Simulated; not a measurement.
**F⁺ in [He] 2s2 2p4: an all-electron calculation**

Aim: the levels, the sizes of the orbitals and the parts of the energy of the fluorine ion F+.

The numbers are computed with a radial shooting solver on a logarithmic mesh, Libxc functionals (scalar-relativistic Kohn-Sham, PBE, spin-unpolarised, spherical densities, finite nucleus), except any that are marked as measured or tabulated.

### 1 What is computed

| Quantity | Value |
| --- | --- |
| element | fluorine (Z = 9) |
| charge | +1 |
| electrons | 8 |
| configuration | [He] 2s2 2p4 |
| nuclear rms radius | 2.8976 fm |

The outer shells:

F⁺
```
[He] core
2s [↑↓]
2p [↑↓][↑ ][↑ ]
```

### 2 The calculation

Settings of this run:

```text
Z 9
configuration [He] 2s2 2p4
relativity scalar-relativistic
functional pbe,pbe
spin unpolarised
nucleus finite rms 2.8976 fm
c 137.035999084
```

Run with:

```console
python run_ks.py task.json out
```

All runs below come from this command, one after another.

Q: Predict the outcome of this run.

**Answer**, as computed:

| quantity | value |
| --- | --- |
| total energy | -99.03178 hartree |
| exchange-correlation share of it | 9.80 % |
| −T/E | 0.9995 |
| highest occupied level | 2p, -28.309 eV |
| most extended occupied level | 2p, <r> = 0.983 bohr |
| radius at density 0.001 e/bohr³ | 2.75 bohr |
| maxima of the radial density | 2 |
| ionisation energy, NIST | 34.971 (exp.) eV |

The radial density shows 2 maxima for 2 occupied principal shells. Minus the highest eigenvalue, 28.309 eV, is 81 % of the tabulated ionisation energy (34.971 eV); the potential of a semilocal functional falls off too fast, so its top eigenvalue is too shallow. Spin polarisation and multiplet splitting are left out.

**Sources of the measured values.**

From NIST: ionisation energy of F⁺ 34.9708 eV.

The run behind this took 0.06 s on one thread (processor not recorded).
